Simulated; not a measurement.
**MgI2: one candidate of a structure search**

Where does this trial cell of MgI2 go when cell and atoms are let free?

Computed with an electronic-structure code (DFT PBE, scalar-relativistic, plane waves, PAW, unless a step's input says otherwise).

### 1 The structure to begin with

The structure is tetragonal, space group P4/mmm (No. 123). The conventional cell has a = 6.154 Å, b = 6.154 Å, c = 14.000 Å, α = 90.00°, β = 90.00°, γ = 90.00°. Around Mg (site symmetry 4/mmm) lie 4 I at 3.08 Å. I (site symmetry mmm) is surrounded by 2 Mg at 3.08 Å.

As a file:

```cif
data_structure
_symmetry_space_group_name_H-M 'P 1'
_symmetry_Int_Tables_number 1
_cell_length_a 6.1539
_cell_length_b 6.1539
_cell_length_c 14.0000
_cell_angle_alpha 90.000
_cell_angle_beta 90.000
_cell_angle_gamma 90.000
_cell_volume 530.19
loop_
_atom_site_label
_atom_site_type_symbol
_atom_site_fract_x
_atom_site_fract_y
_atom_site_fract_z
_atom_site_occupancy
Mg1 Mg 0.00000 0.00000 0.50000 1
I1 I 0.00000 0.50000 0.50000 1
I2 I 0.50000 0.00000 0.50000 1
```

Recipe of the guess: species swapped into a sheet modelled on a layer of ZnO2, with I on the O sites and Mg on the Zn sites. Its size is a rough estimate.

Only a and b are periodic; c spans vacuum, so the box's volume, pressure and space group aren't properties of the sheet.

### 2 A first look at the guess

File input.yaml:

```yaml
crystal:
  lattice:
    - [6.15391596, 0.0, 0.0]
    - [0.0, 6.15391596, 0.0]
    - [0.0, 0.0, 14.0]
  atoms:
    - { symbol: Mg, position: [0.0, 0.0, 0.5] }
    - { symbol: I, position: [0.0, 0.5, 0.5] }
    - { symbol: I, position: [0.5, 0.0, 0.5] }
  periodic: [true, true, false]
basis:
  ecutwfc: 420
kpoints:
  mp_grid: { grid: [4, 4, 1] }
hamiltonian:
  xc: pbe
scf:
  occupations: { method: gaussian, width: 0.1 }
  lower_state_search: "off"
output:
  forces: true
  stress: true
  eigenvalues: true
```

The run is started by

```
> dft run input.yaml --threads 1 --pin off --max-ram 2048MiB --backend cpu --events-out ev --progress --plain --runs-dir out
```

Output, cut to the lines that bear on the results:

```text
[...]
SCF converged after 6 iterations
Free energy (F): -16951.137005 eV
[...]
E sigma→0 (E₀):  -16951.134700 eV
Entropy (-TS):   -0.004610 eV (-1.537 meV/atom)
Fermi energy:    -5.493649 eV
[...]
--- Forces (eV/Å), atoms counted from 1 ---
  atom   1  Mg     0.00000000     0.00000000     0.00000000
  atom   2  I      0.00000000     0.00000000     0.00000000
  atom   3  I      0.00000000    -0.00000000     0.00000000
[...]
--- 2D stress c σ (N/m, compression-positive) ---
       -1.952503       0.000000       0.000000
        0.000000      -1.952503       0.000000
        0.000000       0.000000       0.000000
  P = ½ c Tr σ = -1.9525 N/m
--- Band table (eV; the first three rows and the last of 6) ---
[...]
  ° read free of the cell's end (the report's vacuum.weakly_bound_levels)
```

Run time: 11 s. Hardware: 1 thread of Intel Xeon at 2.60GHz (Ice Lake), shared host; peak memory 0.83 GiB.

From the probe: largest force 0.00 eV/Å, gap on this mesh 0.13 eV. A cheap, loose relaxation comes first.

### 3 Coarse relaxation

Edit input.yaml of step 2 so:

```diff
@@ -23 +23,6 @@
   eigenvalues: true
+relax:
+  adjacent_minimum: "off"
+  f_tol: 0.04
+  max_steps: 70
+  cell: { stress_2d_tol: 0.16 }
```

The run is started by

```
> dft run input.yaml --threads 1 --pin off --max-ram 2048MiB --backend cpu --events-out ev --progress --plain --runs-dir out
```

Output:

```text
Warning: crystal.periodic: the lattice vector that does not repeat stood 0.000° off the slab's normal, 14.000 Å along it as the deck builds it. The run solves the slab on a vector along the normal, 23.800 Å long, with every atom where it was (on the deck's vector they left 14.00 Å outside them, and the widest stretch free of ions among them is 0.00 Å). A fractional position that the run reports is one of the run's cell, which starts as this one, and not of the deck's: it goes into a deck with that cell's vectors. The slab on that cell runs as it stands in a deck that lists each atom with its symbol and moment, types crystal.periodic and leaves out crystal.checkpoint, crystal.saddle_side, crystal.structure_sha256, crystal.space_group, crystal.setting, crystal.reduce_to_primitive, crystal.supercell, crystal.defects and each atom's wyckoff. Where those keys changed the vectors of the plane, lay the indices of each lattice_plane and lattice_line anew on these rows. Along the normal they count this vector already. An outside_sphere can name other atoms there (type this run's as sites). In the order of the run's atom list the slab is: crystal.lattice: [[6.15391596, 0.0, 0.0], [0.0, 6.15391596, 0.0], [0.0, 0.0, 23.8]]; position: [0.0, 0.0, 0.29411764705882354]; position: [0.0, 0.5, 0.29411764705882354]; position: [0.5, 0.0, 0.29411764705882354];
Warning: RAYON_NUM_THREADS=1 ignored (pool sized by the plan → 1); use --threads N
crystal.periodic: the lattice vector that does not repeat stood 0.000° off the slab's normal, 14.000 Å along it as the deck builds it. The run solves the slab on a vector along the normal, 23.800 Å long, with every atom where it was (on the deck's vector they left 14.00 Å outside them, and the widest stretch free of ions among them is 0.00 Å). A fractional position that the run reports is one of the run's cell, which starts as this one, and not of the deck's: it goes into a deck with that cell's vectors. The slab on that cell runs as it stands in a deck that lists each atom with its symbol and moment, types crystal.periodic and leaves out crystal.checkpoint, crystal.saddle_side, crystal.structure_sha256, crystal.space_group, crystal.setting, crystal.reduce_to_primitive, crystal.supercell, crystal.defects and each atom's wyckoff. Where those keys changed the vectors of the plane, lay the indices of each lattice_plane and lattice_line anew on these rows. Along the normal they count this vector already. An outside_sphere can name other atoms there (type this run's as sites). In the order of the run's atom list the slab is: crystal.lattice: [[6.15391596, 0.0, 0.0], [0.0, 6.15391596, 0.0], [0.0, 0.0, 23.8]]; position: [0.0, 0.0, 0.29411764705882354]; position: [0.0, 0.5, 0.29411764705882354]; position: [0.5, 0.0, 0.29411764705882354];
Engine: dft, x86_64-unknown-linux-gnu
Pseudopotentials: kind: paw
Pseudopotential: Mg, paw, valence charge 10, recommended cutoff 420 eV (normal), Mg.paw
Pseudopotential: I, paw, valence charge 17, recommended cutoff 420 eV (normal), I.paw
Functional definition: PBE
  parameter kappa = 0.804
  parameter beta = 0.06672455060314922
  exchange = pbe_x(kappa = kappa, mu = beta*pi^2/3)
  correlation = pbe_c(beta = beta)
Crystal: 3 atoms, lattice volume = 901.322 Å³
Basis set: ecut = 420 eV, 17619 PW (Γ), exchange–correlation on 90×90×320 points (8 copies of the dense FFT grid, shifted against one another)
Bands: 27, of which v1, the nominal top of the filled ones, is band 22 counted from 1 (21 counted from 0)
Symmetry: 16 space group operations
Space group: P4/mmm (ITA 123), of the structure as read, at distance tolerance 9.7e-5 Å
k-points: 6 of 16
Non-local potential: Mg, projectors of the file, l = 0: 3, l = 1: 2, l = 2: 1
Non-local potential: I, projectors of the file, l = 0: 2, l = 1: 2, l = 2: 2, l = 3: 2
PAW form: soft (Blöchl's): semilocal exchange-correlation on the pseudo side does not see the compensation charge
PAW one-centre angular grid: Mg, 110 points (default); XC on 64 Gauss nodes
PAW one-centre angular grid: I, 590 points (default); XC on 64 Gauss nodes
Initial density: superposition of atomic densities (neutral atoms: chi_scale 0, normalization atom), corrected by the library's trained network
Initial wavefunctions: pseudopotential atomic-orbital guess
Functional: x = pbe(κ = 0.804, μ = 0.2195149727645171), c = pbe(β = 0.06672455060314922)
SCF iter   1: F=—  HF=-16951.130854 eV  |F-HF|=—  |Δ(HF+E_count)|=         —  Δρ=7.54e-4  dr2=1.29e-2  ethr=1.77e-3  ⟨swp⟩=13.5  Hψ=1090  notcnv=0
preconditioner: auto → LDOS  [insulator: Δε(μ)=0.120 eV  Ē_g=8.315 eV  σ=0.100 eV  W_gap=0.60  n_scr=76 (ndim 8)  ℏωp=4.9 eV  f_vac=0.814  D(μ)=0.98/eV (n_scr^D=2)  ε∞_Penn≈1.4  β→1.0]
SCF iter   2: F=—  HF=-16951.137392 eV  |F-HF|=—  |Δ(HF+E_count)|=   6.54e-3  Δρ=3.37e-4  dr2=1.35e-3  ethr=2.92e-5  ⟨swp⟩=3.5  Hψ=350  notcnv=0  defer=5
SCF iter   3: F=—  HF=-16951.137028 eV  |F-HF|=—  |Δ(HF+E_count)|=   3.64e-4  Δρ=5.78e-5  dr2=7.22e-5  ethr=3.07e-6  ⟨swp⟩=3.8  Hψ=321  notcnv=0  defer=5
SCF iter   4: F=—  HF=-16951.137011 eV  |F-HF|=—  |Δ(HF+E_count)|=   1.62e-5  Δρ=3.26e-5  dr2=2.02e-5  ethr=1.64e-7  ⟨swp⟩=3.0  Hψ=311  notcnv=0  defer=5
SCF iter   5: F=—  HF=-16951.137005 eV  |F-HF|=—  |Δ(HF+E_count)|=   6.49e-6  Δρ=4.45e-6  dr2=3.22e-7  ethr=4.59e-8  ⟨swp⟩=3.8  Hψ=324  notcnv=0  defer=5
SCF iter   6: F=-16951.137005 eV  HF=-16951.137005 eV  |F-HF|=2.43e-8  |Δ(HF+E_count)|=   3.03e-7  Δρ=8.79e-7  dr2=9.50e-9  ethr=2.27e-10  ⟨swp⟩=20.3  Hψ=988  notcnv=0
SCF 1 converged in 6 iterations: F = -16951.137005 eV  dr2 = 9.50e-9
relax step   1: F+E_penalty+E_count = -16951.13700517 eV  Δ(F+E_penalty+E_count) = +0.000e0 eV  max|allowed force component| = 1.683e-29 eV/Å  Δτ_max = 0.0000 Å  P = -1.953 N/m  Ω = 901.322 Å³  fix = [c, alpha, beta]  reactions: c +0.000 N/m  (6 SCF iters, dr2 threshold 1.00e-7 eV, accepted)
Crystal: 3 atoms, lattice volume = 850.368 Å³
Basis set: ecut = 420 eV, 16535 PW (Γ), exchange–correlation on 90×90×320 points (8 copies of the dense FFT grid, shifted against one another)
Initial density: handed on by an earlier stage of this run
Initial wavefunctions: those handed on with the density
iter 1 solved again at ethr=6.31e-6 eV; its pass at ethr=3.10e-3 eV (dr2=2.77e-3 eV) is discarded
SCF iter   1: F=—  HF=-16951.376689 eV  |F-HF|=—  |Δ(HF+E_count)|=         —  Δρ=3.96e-4  dr2=2.79e-3  ethr=6.31e-6  ⟨swp⟩=3.7  Hψ=1146  notcnv=0
preconditioner: auto → Resta (q_TF=auto, 1.665 Å⁻¹)  ε∞=1.5  [insulator: Δε(μ)=0.245 eV  Ē_g=6.139 eV  σ=0.100 eV  W_gap=0.92  n_scr=68 (ndim 8)  ℏωp=4.4 eV  f_vac=0.808  D(μ)=0.32/eV (n_scr^D=0)  ε∞_Penn≈1.5  vacuum switching on, ρ_ref=2.7e-3 e/Å³]
SCF iter   2: F=—  HF=-16951.375870 eV  |F-HF|=—  |Δ(HF+E_count)|=   8.19e-4  Δρ=1.72e-4  dr2=4.84e-4  ethr=6.31e-6  ⟨swp⟩=2.0  Hψ=209  notcnv=0
preconditioner: auto → LDOS  [insulator: Δε(μ)=0.239 eV  Ē_g=6.124 eV  σ=0.100 eV  W_gap=0.91  n_scr=68 (ndim 8)  ℏωp=4.4 eV  f_vac=0.808  D(μ)=0.34/eV (n_scr^D=2)  ε∞_Penn≈1.5  β→1.0]
SCF iter   3: F=—  HF=-16951.375771 eV  |F-HF|=—  |Δ(HF+E_count)|=   9.87e-5  Δρ=5.00e-5  dr2=4.66e-5  ethr=1.10e-6  ⟨swp⟩=2.8  Hψ=285  notcnv=0
SCF iter   4: F=—  HF=-16951.375753 eV  |F-HF|=—  |Δ(HF+E_count)|=   1.81e-5  Δρ=7.83e-6  dr2=7.48e-7  ethr=1.06e-7  ⟨swp⟩=2.3  Hψ=280  notcnv=0
SCF iter   5: F=-16951.375754 eV  HF=-16951.375754 eV  |F-HF|=3.79e-8  |Δ(HF+E_count)|=   6.68e-7  Δρ=8.81e-7  dr2=7.45e-9  ethr=6.82e-10  ⟨swp⟩=15.0  Hψ=907  notcnv=0
SCF 2 converged in 5 iterations: F = -16951.375754 eV  dr2 = 7.45e-9
relax step   2: F+E_penalty+E_count = -16951.37575370 eV  Δ(F+E_penalty+E_count) = -2.387e-1 eV  max|allowed force component| = 3.155e-30 eV/Å  Δτ_max = 0.0000 Å  P = -1.577 N/m  Ω = 850.368 Å³  energy of the carried Pulay correction = +4.853e-4 eV  fix = [c, alpha, beta]  reactions: c +0.000 N/m  (5 SCF iters, dr2 threshold 3.00e-7 eV, accepted)
Crystal: 3 atoms, lattice volume = 767.152 Å³
Basis set: ecut = 420 eV, 14987 PW (Γ), exchange–correlation on 90×90×320 points (8 copies of the dense FFT grid, shifted against one another)
iter 1 solved again at ethr=2.61e-5 eV; its pass at ethr=3.10e-3 eV (dr2=1.15e-2 eV) is discarded
SCF iter   1: F=—  HF=-16951.608213 eV  |F-HF|=—  |Δ(HF+E_count)|=         —  Δρ=8.49e-4  dr2=1.19e-2  ethr=2.61e-5  ⟨swp⟩=3.0  Hψ=1165  notcnv=0
preconditioner: auto → Resta (q_TF=auto, 1.694 Å⁻¹)  ε∞=1.4  [insulator: Δε(μ)=0.430 eV  Ē_g=8.905 eV  σ=0.100 eV  W_gap=1.00  n_scr=68 (ndim 8)  ℏωp=5.3 eV  f_vac=0.805  D(μ)=0.01/eV (n_scr^D=0)  ε∞_Penn≈1.4  vacuum switching on, ρ_ref=5.8e-3 e/Å³]
SCF iter   2: F=—  HF=-16951.603177 eV  |F-HF|=—  |Δ(HF+E_count)|=   5.04e-3  Δρ=3.39e-4  dr2=1.81e-3  ethr=2.61e-5  ⟨swp⟩=2.0  Hψ=227  notcnv=0
SCF iter   3: F=—  HF=-16951.602460 eV  |F-HF|=—  |Δ(HF+E_count)|=   7.17e-4  Δρ=5.26e-5  dr2=2.64e-5  ethr=4.10e-6  ⟨swp⟩=2.3  Hψ=212  notcnv=0
SCF iter   4: F=—  HF=-16951.602502 eV  |F-HF|=—  |Δ(HF+E_count)|=   4.23e-5  Δρ=1.13e-5  dr2=1.50e-6  ethr=5.99e-8  ⟨swp⟩=3.2  Hψ=310  notcnv=0
iter 5 did not close the SCF: its close was put off until two iterations running show no level that it waits for move by more than its bar (scf_convergence_deferred on its scf_iter line)
SCF iter   5: F=-16951.602502 eV  HF=-16951.602502 eV  |F-HF|=4.45e-8  |Δ(HF+E_count)|=   3.04e-7  Δρ=1.98e-6  dr2=5.06e-8  ethr=6.82e-10  ⟨swp⟩=13.5  Hψ=919  notcnv=0
iter 6 did not close the SCF: its close was put off until two iterations running show no level that it waits for move by more than its bar (scf_convergence_deferred on its scf_iter line)
SCF iter   6: F=-16951.602502 eV  HF=-16951.602502 eV  |F-HF|=6.18e-9  |Δ(HF+E_count)|=   5.86e-8  Δρ=5.58e-7  dr2=2.06e-9  ethr=1.15e-10  ⟨swp⟩=5.0  Hψ=696  notcnv=0
SCF iter   7: F=-16951.602502 eV  HF=-16951.602502 eV  |F-HF|=2.44e-10  |Δ(HF+E_count)|=   6.61e-9  Δρ=8.80e-8  dr2=5.53e-11  ethr=4.69e-12  ⟨swp⟩=2.8  Hψ=491  notcnv=0
SCF 3 converged in 7 iterations: F = -16951.602502 eV  dr2 = 5.53e-11
relax step   3: F+E_penalty+E_count = -16951.60250190 eV  Δ(F+E_penalty+E_count) = -2.267e-1 eV  max|allowed force component| = 5.785e-30 eV/Å  Δτ_max = 0.0000 Å  P = -0.330 N/m  Ω = 767.152 Å³  energy of the carried Pulay correction = +1.342e-3 eV  fix = [c, alpha, beta]  reactions: c +0.000 N/m  (7 SCF iters, dr2 threshold 3.00e-7 eV, accepted)
Crystal: 3 atoms, lattice volume = 747.140 Å³
Basis set: ecut = 420 eV, 14627 PW (Γ), exchange–correlation on 90×90×320 points (8 copies of the dense FFT grid, shifted against one another)
iter 1 solved again at ethr=2.17e-6 eV; its pass at ethr=3.10e-3 eV (dr2=9.56e-4 eV) is discarded
SCF iter   1: F=—  HF=-16951.608610 eV  |F-HF|=—  |Δ(HF+E_count)|=         —  Δρ=2.61e-4  dr2=1.14e-3  ethr=2.17e-6  ⟨swp⟩=3.5  Hψ=1079  notcnv=0
preconditioner: auto → Resta (q_TF=auto, 1.702 Å⁻¹)  ε∞=1.4  [insulator: Δε(μ)=0.524 eV  Ē_g=9.034 eV  σ=0.100 eV  W_gap=1.00  n_scr=68 (ndim 8)  ℏωp=5.4 eV  f_vac=0.807  D(μ)=0.00/eV (n_scr^D=0)  ε∞_Penn≈1.4  vacuum switching on, ρ_ref=5.9e-3 e/Å³]
SCF iter   2: F=—  HF=-16951.608111 eV  |F-HF|=—  |Δ(HF+E_count)|=   4.99e-4  Δρ=9.89e-5  dr2=1.57e-4  ethr=2.17e-6  ⟨swp⟩=2.0  Hψ=212  notcnv=0
SCF iter   3: F=—  HF=-16951.608069 eV  |F-HF|=—  |Δ(HF+E_count)|=   4.24e-5  Δρ=1.50e-5  dr2=2.17e-6  ethr=3.58e-7  ⟨swp⟩=2.3  Hψ=219  notcnv=0
iter 4 did not close the SCF: its close was put off until two iterations running show no level that it waits for move by more than its bar (scf_convergence_deferred on its scf_iter line)
SCF iter   4: F=-16951.608069 eV  HF=-16951.608069 eV  |F-HF|=2.68e-8  |Δ(HF+E_count)|=   3.64e-7  Δρ=3.34e-6  dr2=9.93e-8  ethr=6.20e-10  ⟨swp⟩=14.5  Hψ=976  notcnv=0
iter 5 did not close the SCF: its close was put off until two iterations running show no level that it waits for move by more than its bar (scf_convergence_deferred on its scf_iter line)
SCF iter   5: F=-16951.608069 eV  HF=-16951.608069 eV  |F-HF|=1.07e-8  |Δ(HF+E_count)|=   8.81e-9  Δρ=6.09e-7  dr2=4.39e-9  ethr=2.26e-10  ⟨swp⟩=4.5  Hψ=672  notcnv=0
SCF iter   6: F=-16951.608069 eV  HF=-16951.608069 eV  |F-HF|=1.01e-9  |Δ(HF+E_count)|=   1.10e-8  Δρ=1.82e-7  dr2=2.34e-10  ethr=9.98e-12  ⟨swp⟩=4.0  Hψ=577  notcnv=0
SCF 4 converged in 6 iterations: F = -16951.608069 eV  dr2 = 2.34e-10
relax step   4: F+E_penalty+E_count = -16951.60806915 eV  Δ(F+E_penalty+E_count) = -5.567e-3 eV  max|allowed force component| = 6.837e-30 eV/Å  Δτ_max = 0.0000 Å  P = +0.141 N/m  Ω = 747.140 Å³  energy of the carried Pulay correction = +1.561e-3 eV  fix = [c, alpha, beta]  reactions: c +0.000 N/m  (6 SCF iters, dr2 threshold 2.73e-7 eV, accepted)
Basis set: ecut = 420 eV, 14627 PW (Γ), exchange–correlation on 80×80×320 points (8 copies of the dense FFT grid, shifted against one another)
Initial wavefunctions: pseudopotential atomic-orbital guess (no wavefunctions were taken with the density)
iter 1 solved again at ethr=7.68e-7 eV; its pass at ethr=3.10e-3 eV (dr2=3.38e-4 eV) is discarded
SCF iter   1: F=—  HF=-16951.606707 eV  |F-HF|=—  |Δ(HF+E_count)|=         —  Δρ=3.98e-5  dr2=1.68e-6  ethr=7.68e-7  ⟨swp⟩=4.8  Hψ=1588  notcnv=0
preconditioner: auto → Resta (q_TF=auto, 1.702 Å⁻¹)  ε∞=1.4  [insulator: Δε(μ)=0.542 eV  Ē_g=9.024 eV  σ=0.100 eV  W_gap=1.00  n_scr=68 (ndim 8)  ℏωp=5.4 eV  f_vac=0.807  D(μ)=0.00/eV (n_scr^D=0)  ε∞_Penn≈1.4  vacuum switching on, ρ_ref=5.9e-3 e/Å³]
SCF iter   2: F=—  HF=-16951.606723 eV  |F-HF|=—  |Δ(HF+E_count)|=   1.59e-5  Δρ=1.91e-5  dr2=3.60e-7  ethr=3.82e-9  ⟨swp⟩=3.2  Hψ=338  notcnv=0
SCF iter   3: F=—  HF=-16951.606724 eV  |F-HF|=—  |Δ(HF+E_count)|=   1.07e-6  Δρ=2.72e-6  dr2=1.48e-8  ethr=8.18e-10  ⟨swp⟩=4.0  Hψ=362  notcnv=0
SCF iter   4: F=—  HF=-16951.606724 eV  |F-HF|=—  |Δ(HF+E_count)|=   2.39e-8  Δρ=5.05e-7  dr2=4.72e-10  ethr=3.37e-11  ⟨swp⟩=2.8  Hψ=317  notcnv=0
SCF iter   5: F=-16951.606724 eV  HF=-16951.606724 eV  |F-HF|=7.28e-12  |Δ(HF+E_count)|=   1.32e-9  Δρ=5.96e-8  dr2=1.58e-11  ethr=1.00e-12  ⟨swp⟩=15.0  Hψ=968  notcnv=0
SCF 5 converged in 5 iterations: F = -16951.606724 eV  dr2 = 1.58e-11
relax step   5: F+E_penalty+E_count = -16951.60672367 eV  Δ(F+E_penalty+E_count) = +1.345e-3 eV  max|allowed force component| = 1.236e-29 eV/Å  Δτ_max = 0.0000 Å  P = +0.138 N/m  Ω = 747.140 Å³  fix = [c, alpha, beta]  reactions: c +0.000 N/m  stress off target by 1.38e-1 N/m on what of the cell is left free  SCF on the basis re-selected at this cell (its energy is not comparable with the rows above)  (5 SCF iters)
basis re-selected at this cell: Δ(F+E_penalty+E_count) = +1.345e-3 eV, ΔP = -0.002 N/m vs the last step (what re-selecting the basis moved, of the pressure what is left beyond the Pulay correction that the steps carried, after the strain that the cell walked since its last selection, with what the two solves' SCF thresholds leave and, on support functions, any second-order correction that the steps lacked; it is no measure of the basis error at this ecutwfc). The dense FFT grid was sized anew with the basis: this SCF ran on 40×40×160 points, the steps before it on 45×45×160, so part of this shift can come from that change (see relax.cell in the input reference). This SCF's stress stands 1.38e-1 N/m from its target on what of the cell is left free (relax.cell.stress_2d_tol is 1.60e-1 N/m) and its largest allowed force component is 1.24e-29 eV/Å (relax.f_tol is 4.00e-2 eV/Å): within both
SCF converged after 5 iterations
Free energy (F): -16951.606724 eV
Harris-Foulkes:  -16951.606724 eV  (|F-HF|=7.28e-12)
Internal energy: -16951.606719 eV  (E = F + TS)
E sigma→0 (E₀):  -16951.606721 eV
Entropy (-TS):   -0.000005 eV (-0.002 meV/atom)
Fermi energy:    -4.771012 eV
--- Per-component energies (eV) ---
  E_band       = -1597.287772
  E_kinetic    = 452.433636
  E_local      = -35416.664787  (includes V_loc(G=0)·N_el)
  E_nonlocal   = -84.805574
  E_hartree    = 17305.206043
  E_xc         = -283.733894
  E_vxc        = -292.715420  (∫ρ·V_xc dr)
  E_paw        = -9927.486481  (= ΣΔE_a)
  E_vpaw       = -865.947393  (= ΣTr[D̂ρ^β])
  E_aug_tail   = -0.000019  (compensation charges beyond the density's cutoff)
  E_ewald      = 11003.444356
  E_smearing   = -0.000005  (= −TS)
  E_closure    = 0.000000  (closes the sum)
  Σ components = -16951.606724   (vs F -16951.606724, Δ=0.00e0)
--- Forces (eV/Å), atoms counted from 1 ---
  atom   1  Mg    -0.00000000    -0.00000000     0.00000000
  atom   2  I      0.00000000    -0.00000000     0.00000000
  atom   3  I      0.00000000     0.00000000     0.00000000
  max |Σ_I F_I| component: 1.03e-29 eV/Å
--- 2D stress c σ (N/m, compression-positive) ---
        0.138199       0.000000       0.000000
        0.000000       0.138199       0.000000
        0.000000       0.000000       0.000000
  P = ½ c Tr σ = 0.1382 N/m
--- Band table (eV; the first three rows and the last of 6) ---
  k-point 0: bands = ["-82.1242", "-49.3688", "-49.3679", "-49.3292", "-49.3292", "-49.2944", "-49.2917", "-49.1784", "-49.1784", "-49.1767", "-49.1760", "-48.9451", "-48.8452", "-48.8452", "-17.3709", "-16.6201", "-8.5713", "-8.5713", "-7.2983", "-6.2041", "-5.8325", "-5.8325", "-4.4999", "-0.9798 (-0.9802°)", "-0.5173 (-0.5199°)", "0.3278", "0.4590"]
  k-point 1: bands = ["-82.1242", "-49.3704", "-49.3683", "-49.3292", "-49.3292", "-49.2940", "-49.2921", "-49.1784", "-49.1784", "-49.1766", "-49.1761", "-48.9450", "-48.8451", "-48.8431", "-17.2640", "-16.7312", "-8.6961", "-8.4347", "-7.1483", "-6.3672", "-6.3184", "-6.1899", "-3.3828", "-0.9270 (-0.9270°)", "-0.6389 (-0.6394°)", "0.2065", "0.8052"]
  k-point 2: bands = ["-82.1242", "-49.3723", "-49.3684", "-49.3293", "-49.3292", "-49.2932", "-49.2930", "-49.1784", "-49.1784", "-49.1764", "-49.1763", "-48.9449", "-48.8451", "-48.8410", "-17.0225", "-16.9770", "-8.8031", "-8.2588", "-6.8110", "-6.7201", "-6.6187", "-6.5586", "-1.9249", "-1.2501", "0.3100", "0.3237", "0.3696"]
  k-point 5: bands = ["-82.1242", "-49.3723", "-49.3723", "-49.3297", "-49.3290", "-49.2931", "-49.2931", "-49.1786", "-49.1782", "-49.1764", "-49.1764", "-48.9448", "-48.8409", "-48.8409", "-16.9624", "-16.9624", "-10.1373", "-7.7735", "-6.6826", "-6.6826", "-6.5449", "-5.0421", "-2.3351", "-0.4570", "-0.4570", "-0.2228", "0.5189"]
  ° read free of the cell's end (the report's vacuum.weakly_bound_levels)
--- Relaxed structure (4 steps of the walk, 4 accepted, 1 SCFs on fresh bases) ---
  F+E_penalty+E_count = -16951.60672367 eV   max|allowed force component| = 1.236e-29 eV/Å   (the final SCF, on the basis selected at the relaxed cell)
  cell:  # Å, volume = 747.1396 Å³
    - [5.602893870419121, 1.4723574777193454e-33, 0.0]
    - [1.4723574777193454e-33, 5.602893870419121, 0.0]
    - [0.0, 0.0, 23.8]
  atoms:
    - { symbol: Mg, position: [9.780002059167478e-36, 6.520001372450989e-37, 0.29411764705882354] }
    - { symbol: I, position: [-1.3692002883290964e-35, 0.5, 0.29411764705882354] }
    - { symbol: I, position: [0.5, -3.26000068638204e-36, 0.29411764705882354] }
```

Run time: 62 s. Hardware: 1 thread of Intel Xeon at 2.60GHz (Ice Lake), shared host; peak memory 0.84 GiB.

Step by step:

| step | energy from step 1 (eV/cell) | largest force component (eV/Å) | area (Å²) |
| --- | --- | --- | --- |
| 1 | 0.0000 | 0.0000 | 37.871 |
| 2 | -0.2387 | 0.0000 | 35.730 |
| 3 | -0.4655 | 0.0000 | 32.233 |
| 4 | -0.4711 | 0.0000 | 31.392 |
| 5 | -0.4697 | 0.0000 | 31.392 |

Step 1 is the start. The plane-wave basis is chosen anew at step 5, where the geometry repeats and the energy can jump. The program itself set the box along c to 23.8 Å, to cut off the images.

|  | before | after |
| --- | --- | --- |
| a (Å) | 6.154 | 5.603 |
| b (Å) | 6.154 | 5.603 |
| γ (°) | 90.0 | 90.0 |
| area (Å²/atom) | 12.62 | 10.46 |
| thickness between outermost nuclei (Å) | 0.00 | 0.00 |
| shortest distance (Å) | 3.077 | 2.801 |
| layer group | p4/mmm (No. 61) | p4/mmm (No. 61) |

[end of part 1 of 2]
